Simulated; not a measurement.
**GeAsH (triplet): correlated methods under varied settings**

What do other methods and options give for GeAsH (triplet) at this geometry, and how long do they take?

Method: the settings change from run to run; program: unnamed code, Gaussian basis.

25 further runs of the same task are left out: 9 that didn't finish, 16 set aside as unsound or not needed.

### 1 What is computed

The geometry is a PBE0/def2-TZVP stationary point (not a proven minimum). No spin-orbit coupling is included. The filled d shell of Ge, As may be among the frozen orbitals whatever the setting's name suggests; the logs give the count.

3 atoms, charge 0, spin multiplicity 3.

Atoms are counted from 1 here; the program's logs count them from 0.

Bond lengths: Ge1–As2 2.457 Å, As2–H3 1.533 Å. Angles: Ge1–As2–H3 96.1°.

As a file:

```xyz
3
charge 0, multiplicity 3
Ge    0.00000    0.01617    1.25697
As    0.00000   -0.03565   -1.19992
H     0.00000    1.48520   -1.39493
```

### 2 MP2 on UHF/cc-pVDZ

The input, in.yaml:

```yaml
crystal:
  periodic: [false, false, false]
  atoms:
    - {symbol: Ge, position_ang: [0.000000, 0.016167, 1.256970]}
    - {symbol: As, position_ang: [0.000000, -0.035655, -1.199925]}
    - {symbol: H, position_ang: [0.000000, 1.485199, -1.394932]}
basis:
  gaussian: {orbitals: cc-pVDZ, fitting: {mean_field: def2-universal-jkfit}}
magnetization: {spin_polarized: true, initial_magnetization: 2}
correlation: {method: mp2, electrons: outside_noble_gas}
scf: {lower_state_search: off}
output: {forces: true}
```

The run is started by

```bash
dft run in.yaml --threads 1 --pin off --events-out ev --progress --plain --max-ram 2393MiB
```

What it wrote:

```text
Functional definition: HF
  name "HF"
  cite "Fock, Z. Phys. 61, 126 (1930) doi:10.1007/BF01340294"
  parent pbe
  exchange = exact_x
  correlation = 0
these checks for a lower state are left out or cut short: starts, cluster_reference, orbital_swaps, neighbouring_geometries, increment
550 factors; integrals over basis functions are off by at most 3.9e-1 eV
mean field evaluation 1: about -117281.8380 eV, gradient 6.2e0 eV
mean field evaluation 2: about -117282.3394 eV, gradient 2.3e0 eV
mean field evaluation 4: about -117282.4580 eV, gradient 3.4e-1 eV
mean field evaluation 8: about -117282.4635 eV, gradient 2.6e-6 eV
mean field -117282.46348289 eV, -4310.0510360872 hartree, gradient 2.6e-6 eV, S^2 2.021406; 0 other end points of the search recorded, 0 dependent functions left out
28 core orbitals not correlated: weight in the atoms' cores, before any rotation towards them, 1.000 or more for the frozen orbitals, at most 0.000 for the correlated occupied ones
reference -117282.46348289 eV, -4310.0510360872 hartree; 6, 4 occupied and 25, 27 virtual orbitals, 550 factors
second order -3.85755942 eV of doubles, -0.00000000 eV of singles
the calculation of the forces begins
Total energy: -117286.32104231 eV, -4310.1927987812 hartree
Atom 0 at     0.000000     0.016167     1.256970 Å, force     0.000000     0.005104     0.236086 eV/Å
Atom 1 at     0.000000    -0.035655    -1.199925 Å, force    -0.000000     0.069650    -0.245873 eV/Å
Atom 2 at     0.000000     1.485199    -1.394932 Å, force     0.000000    -0.074754     0.009788 eV/Å
Dipole moment:    -0.000000     0.080858     0.033331 e Å
Checks for a lower state left out: starts, cluster_reference, orbital_swaps, neighbouring_geometries, increment
```

Wall time 3.5 s (1 thread of Arm Neoverse N1, shared host).

From the report: ⟨S²⟩ of the determinant 2.021 (pure triplet: 2.00).

### 3 CCSD on UHF/STO-3G

The input, in.yaml:

```yaml
crystal:
  periodic: [false, false, false]
  atoms:
    - {symbol: Ge, position_ang: [0.000000, 0.016167, 1.256970]}
    - {symbol: As, position_ang: [0.000000, -0.035655, -1.199925]}
    - {symbol: H, position_ang: [0.000000, 1.485199, -1.394932]}
basis:
  gaussian: {orbitals: STO-3G}
magnetization: {spin_polarized: true, initial_magnetization: 2}
correlation: {method: ccsd, electrons: valence, diis_vectors: 12}
scf: {lower_state_search: off}
```

Launched as before.

What it wrote, shortened:

```text
Functional definition: HF
  name "HF"
  cite "Fock, Z. Phys. 61, 126 (1930) doi:10.1007/BF01340294"
  parent pbe
[...]
360 factors; integrals over basis functions are off by at most 2.2e-5 eV
[...]
mean field -115962.18955151 eV, -4261.5318640229 hartree, gradient 1.9e-6 eV, S^2 2.005524; 0 other end points of the search recorded, 0 dependent functions left out
18 core orbitals not correlated: weight in the atoms' cores, before any rotation towards them, 1.000 or more for the frozen orbitals, at most 0.000 for the correlated occupied ones
reference -115962.18955151 eV, -4261.5318640229 hartree; 16, 14 occupied and 3, 5 virtual orbitals, 360 factors
second order -0.98982676 eV of doubles, -0.00000000 eV of singles
cycle   1  -1.30154587 eV  change   -3.1e-1 eV  update   6.5e-2
[...]
cycle  12  -1.53460267 eV  change   -1.9e-5 eV  update   2.8e-5
Total energy: -115963.72415418 eV, -4261.5882596308 hartree
Checks for a lower state left out: stability, starts, cluster_reference, orbital_swaps, neighbouring_geometries, increment
```

Wall time 0.87 s (1 thread of Arm Neoverse N1, shared host).

From the report: ⟨S²⟩ of the determinant 2.006 (pure triplet: 2.00); correlation -1.5346 eV; T1 0.010; largest double amplitude 0.09.

### 4 BCCD(T)/STO-3G

Edit in.yaml of step 3 so:

```diff
@@ -9,3 +9,3 @@
 magnetization: {spin_polarized: true, initial_magnetization: 2}
-correlation: {method: ccsd, electrons: valence, diis_vectors: 12}
-scf: {lower_state_search: off}
+hamiltonian: {xc: {name: PBE}}
+correlation: {method: bccd_t, electrons: outside_noble_gas}
```

Launched as before.

What it wrote, shortened:

```text
Functional definition: PBE
  name "PBE"
  cite "Perdew, Burke & Ernzerhof, Phys. Rev. Lett. 77, 3865 (1996) doi:10.1103/PhysRevLett.77.3865"
  parent pbe
[...]
360 factors; integrals over basis functions are off by at most 2.2e-5 eV
[...]
mean field -116010.65267947 eV, -4263.3128511258 hartree, gradient 1.9e-6 eV, S^2 2.001402; 14 other end points of the search recorded, 0 dependent functions left out
28 core orbitals not correlated, not the lowest: weight in the atoms' cores, before any rotation towards them, 0.715 or more for the frozen orbitals, at most 0.043 for the correlated occupied ones
reference -115958.66364007 eV, -4261.4022891673 hartree; 6, 4 occupied and 3, 5 virtual orbitals, 360 factors
second order -1.34519466 eV of doubles, -0.17728166 eV of singles
cycle   1  -1.80097980 eV  change   -2.8e-1 eV  update   6.9e-2
[...]
cycle  58  -2.13372300 eV  change    2.3e-6 eV  update   7.5e-6
perturbative correction -0.15368467 eV, -0.0056478076 hartree
WARN: the results are in doubt because among natural orbitals the method converges to other amplitudes
Total energy: -115960.95104774 eV, -4261.4863498487 hartree
In doubt: among natural orbitals the method converges to other amplitudes
```

It took 27 s on 1 thread of Arm Neoverse N1, shared host.

From the report: ⟨S²⟩ of the determinant 2.001 (pure triplet: 2.00); correlation -2.2874 eV; largest double amplitude 0.48. Mind the lines of doubt at the end of the log.

### 5 BCCD on ROHF/6-31G

The input, in.yaml:

```yaml
crystal:
  periodic: [false, false, false]
  atoms:
    - {symbol: Ge, position_ang: [0.000000, 0.016167, 1.256970]}
    - {symbol: As, position_ang: [0.000000, -0.035655, -1.199925]}
    - {symbol: H, position_ang: [0.000000, 1.485199, -1.394932]}
basis:
  gaussian: {orbitals: 6-31G}
magnetization: {spin_polarized: false, initial_magnetization: 2}
hamiltonian: {pseudopotentials: {relativity: none}}
correlation: {method: bccd, electrons: outside_noble_gas}
accuracy: high
```

The command is unchanged.

What it wrote, shortened:

```text
Functional definition: HF
  name "HF"
  cite "Fock, Z. Phys. 61, 126 (1930) doi:10.1007/BF01340294"
  parent pbe
[...]
923 factors; integrals over basis functions are off by at most 8.7e-9 eV
[...]
mean field -117265.05168763 eV, -4309.4111644136 hartree, gradient 6.0e-8 eV, S^2 2.000000; 17 other end points of the search recorded, 0 dependent functions left out
[...]
determinant -117265.05168763 eV, -4309.4111644136 hartree, with singles and doubles -117267.65798247 eV, -4309.5069439822 hartree
determinant -117264.74343203 eV, -4309.3998362290 hartree, with singles and doubles -117267.27967593 eV, -4309.4930414734 hartree
determinant -117264.39698303 eV, -4309.3871044631 hartree, with singles and doubles -117267.50136419 eV, -4309.5011883665 hartree
determinant -117263.60636807 eV, -4309.3580498993 hartree, with singles and doubles -117266.42561747 eV, -4309.4616554038 hartree
[...]
determinant -117261.63424785 eV, -4309.2855758182 hartree, with singles and doubles -117264.34592841 eV, -4309.3852282406 hartree
determinant -117265.05168763 eV, -4309.4111644136 hartree, with singles and doubles -117267.67838106 eV, -4309.5076936166 hartree
determinant -117264.74343203 eV, -4309.3998362290 hartree, with singles and doubles -117267.30224762 eV, -4309.4938709677 hartree
determinant -117264.39698303 eV, -4309.3871044631 hartree, with singles and doubles -117267.51615677 eV, -4309.5017319840 hartree
28 core orbitals not correlated: weight in the atoms' cores, before any rotation towards them, 0.999 or more for the frozen orbitals, at most 0.000 for the correlated occupied ones
reference -117265.05168763 eV, -4309.4111644136 hartree; 6, 4 occupied and 26, 28 virtual orbitals, 923 factors
second order -1.95513354 eV of doubles, -0.03258226 eV of singles
cycle   1  -2.62243408 eV  change    4.3e-3 eV  update   7.8e-3
[...]
cycle  23  -2.61885243 eV  change  -1.4e-10 eV  update   1.2e-9
Total energy: -117267.67054007 eV, -4309.5074054654 hartree
```

Wall time 48 s (1 thread of Arm Neoverse N1, shared host).

From the report: correlation -2.6189 eV; largest double amplitude 0.08.

### 6 BCCD on UHF/def2-SVP

The input, in.yaml:

```yaml
crystal:
  periodic: [false, false, false]
  atoms:
    - {symbol: Ge, position_ang: [0.000000, 0.016167, 1.256970]}
    - {symbol: As, position_ang: [0.000000, -0.035655, -1.199925]}
    - {symbol: H, position_ang: [0.000000, 1.485199, -1.394932]}
basis:
  gaussian: {orbitals: def2-SVP}
magnetization: {spin_polarized: true, initial_magnetization: 2}
hamiltonian: {pseudopotentials: {relativity: none}}
correlation: {method: bccd, electrons: outside_noble_gas, diis_vectors: 1}
output: {forces: true}
```

The command is unchanged.

What it wrote, shortened:

```text
Functional definition: HF
  name "HF"
  cite "Fock, Z. Phys. 61, 126 (1930) doi:10.1007/BF01340294"
  parent pbe
[...]
683 factors; integrals over basis functions are off by at most 1.1e-3 eV
[...]
mean field -117269.36703020 eV, -4309.5697503279 hartree, gradient 2.8e-6 eV, S^2 2.022381; 24 other end points of the search recorded, 0 dependent functions left out
determinant -117269.36703020 eV, -4309.5697503279 hartree, with singles and doubles -117274.22613650 eV, -4309.7483191910 hartree
determinant -117269.05803042 eV, -4309.5583947956 hartree, with singles and doubles -117273.83803072 eV, -4309.7340565665 hartree
determinant -117268.80294420 eV, -4309.5490205497 hartree, with singles and doubles -117273.77206275 eV, -4309.7316322882 hartree
determinant -117268.58822048 eV, -4309.5411295985 hartree, with singles and doubles -117273.76922086 eV, -4309.7315278507 hartree
[...]
determinant -117268.58756887 eV, -4309.5411056523 hartree, with singles and doubles -117273.79590988 eV, -4309.7325086542 hartree
28 core orbitals not correlated: weight in the atoms' cores, before any rotation towards them, 1.000 or more for the frozen orbitals, at most 0.000 for the correlated occupied ones
reference -117269.36703020 eV, -4309.5697503279 hartree; 6, 4 occupied and 35, 37 virtual orbitals, 683 factors
second order -3.92545967 eV of doubles, -0.00000000 eV of singles
cycle   1  -4.85162324 eV  change    7.3e-3 eV  update   7.3e-3
[...]
cycle  22  -4.84892025 eV  change   -3.7e-9 eV  update   1.0e-7
[...]
Total energy: -117274.21595044 eV, -4309.7479448602 hartree
Atom 0 at     0.000000     0.016167     1.256970 Å, force     0.000000     0.000444     0.315075 eV/Å
Atom 1 at     0.000000    -0.035655    -1.199925 Å, force     0.000000     0.027087    -0.308587 eV/Å
Atom 2 at     0.000000     1.485199    -1.394932 Å, force     0.000000    -0.027531    -0.006488 eV/Å
Dipole moment:    -0.000000     0.080241     0.018449 e Å
```

Wall time 85 s (1 thread of Arm Neoverse N1, shared host).

From the report: ⟨S²⟩ of the determinant 2.022 (pure triplet: 2.00); correlation -4.8489 eV; largest double amplitude 0.08.

### 7 CCSD on ROHF/6-31G

The input, in.yaml:

```yaml
crystal:
  periodic: [false, false, false]
  atoms:
    - {symbol: Ge, position_ang: [0.000000, 0.016167, 1.256970]}
    - {symbol: As, position_ang: [0.000000, -0.035655, -1.199925]}
    - {symbol: H, position_ang: [0.000000, 1.485199, -1.394932]}
basis:
  gaussian: {orbitals: 6-31G}
magnetization: {spin_polarized: false, initial_magnetization: 2}
correlation: {method: ccsd, electrons: valence}
output: {forces: true}
```

Same command.

What it wrote, shortened:

```text
Functional definition: HF
  name "HF"
  cite "Fock, Z. Phys. 61, 126 (1930) doi:10.1007/BF01340294"
  parent pbe
[...]
536 factors; integrals over basis functions are off by at most 5.3e-4 eV
[...]
mean field -117265.05142117 eV, -4309.4111546212 hartree, gradient 2.2e-6 eV, S^2 2.000000; 17 other end points of the search recorded, 0 dependent functions left out
[...]
determinant -117265.05142117 eV, -4309.4111546212 hartree, with singles and doubles -117275.28565592 eV, -4309.7872558112 hartree
determinant -117264.74317385 eV, -4309.3998267414 hartree, with singles and doubles -117274.90653652 eV, -4309.7733234305 hartree
determinant -117264.39667433 eV, -4309.3870931186 hartree, with singles and doubles -117275.10870818 eV, -4309.7807531019 hartree
determinant -117263.60602107 eV, -4309.3580371473 hartree, with singles and doubles -117274.04320798 eV, -4309.7415966917 hartree
[...]
determinant -117264.39667433 eV, -4309.3870931186 hartree, with singles and doubles -117275.10931045 eV, -4309.7807752350 hartree
18 core orbitals not correlated: weight in the atoms' cores, before any rotation towards them, 1.000 or more for the frozen orbitals, at most 0.000 for the correlated occupied ones
reference -117265.05142117 eV, -4309.4111546212 hartree; 16, 14 occupied and 26, 28 virtual orbitals, 536 factors
second order -10.23713409 eV of doubles, -0.03337462 eV of singles
cycle   1  -10.23243617 eV  change    2.1e-6 eV  update   3.5e-6
[...]
cycle   6  -10.23243798 eV  change   -1.1e-7 eV  update   1.0e-7
[...]
Total energy: -117275.28385915 eV, -4309.7871897813 hartree
Atom 0 at     0.000000     0.016167     1.256970 Å, force    -0.000000    -0.066273     1.111822 eV/Å
Atom 1 at     0.000000    -0.035655    -1.199925 Å, force    -0.000000    -0.365474    -0.911520 eV/Å
Atom 2 at     0.000000     1.485199    -1.394932 Å, force    -0.000000     0.431747    -0.200303 eV/Å
Dipole moment:    -0.000000     0.141428     0.079277 e Å
```

Run time: 68 s. Hardware: 1 thread of Arm Neoverse N1, shared host.

From the report: correlation -10.2324 eV; T1 0.014; largest double amplitude 0.08.

### 8 The runs in one table

Where basis and cores are those of an earlier UCCSDT(Q)/cc-pVDZ run (-117287.4618 eV), and the state is the same kind, the miss against it is given. † marks a result that the program doubts.

| level | correlated | functions | energy (eV) | from UCCSDT(Q) (meV) | time |
| --- | --- | --- | --- | --- | --- |
| MP2 on UHF/cc-pVDZ | outside noble gas | 59 | -117286.3210 | 1140.7 | 3.5 s |
| CCSD on UHF/STO-3G | valence | 37 | -115963.7242 |  | 0.87 s |
| BCCD(T)/STO-3G (on PBE orbitals) † | outside noble gas | 37 | -115960.9510 |  | 27 s |
| BCCD on ROHF/6-31G | outside noble gas | 60 | -117267.6705 |  | 48 s |
| BCCD on UHF/def2-SVP | outside noble gas | 69 | -117274.2160 |  | 85 s |
| CCSD on ROHF/6-31G | valence | 60 | -117275.2839 |  | 68 s |

### 9 Results

```
quantity                       value
    runs                           6
quickest  CCSD on UHF/STO-3G, 0.87 s
 slowest  BCCD on UHF/def2-SVP, 85 s
```

In words: Total energies in different bases, with other cores or another treatment of relativity can't be set against each other. BCCD on UHF/def2-SVP took 98 times as long as CCSD on UHF/STO-3G; the jobs differ in more than the method.
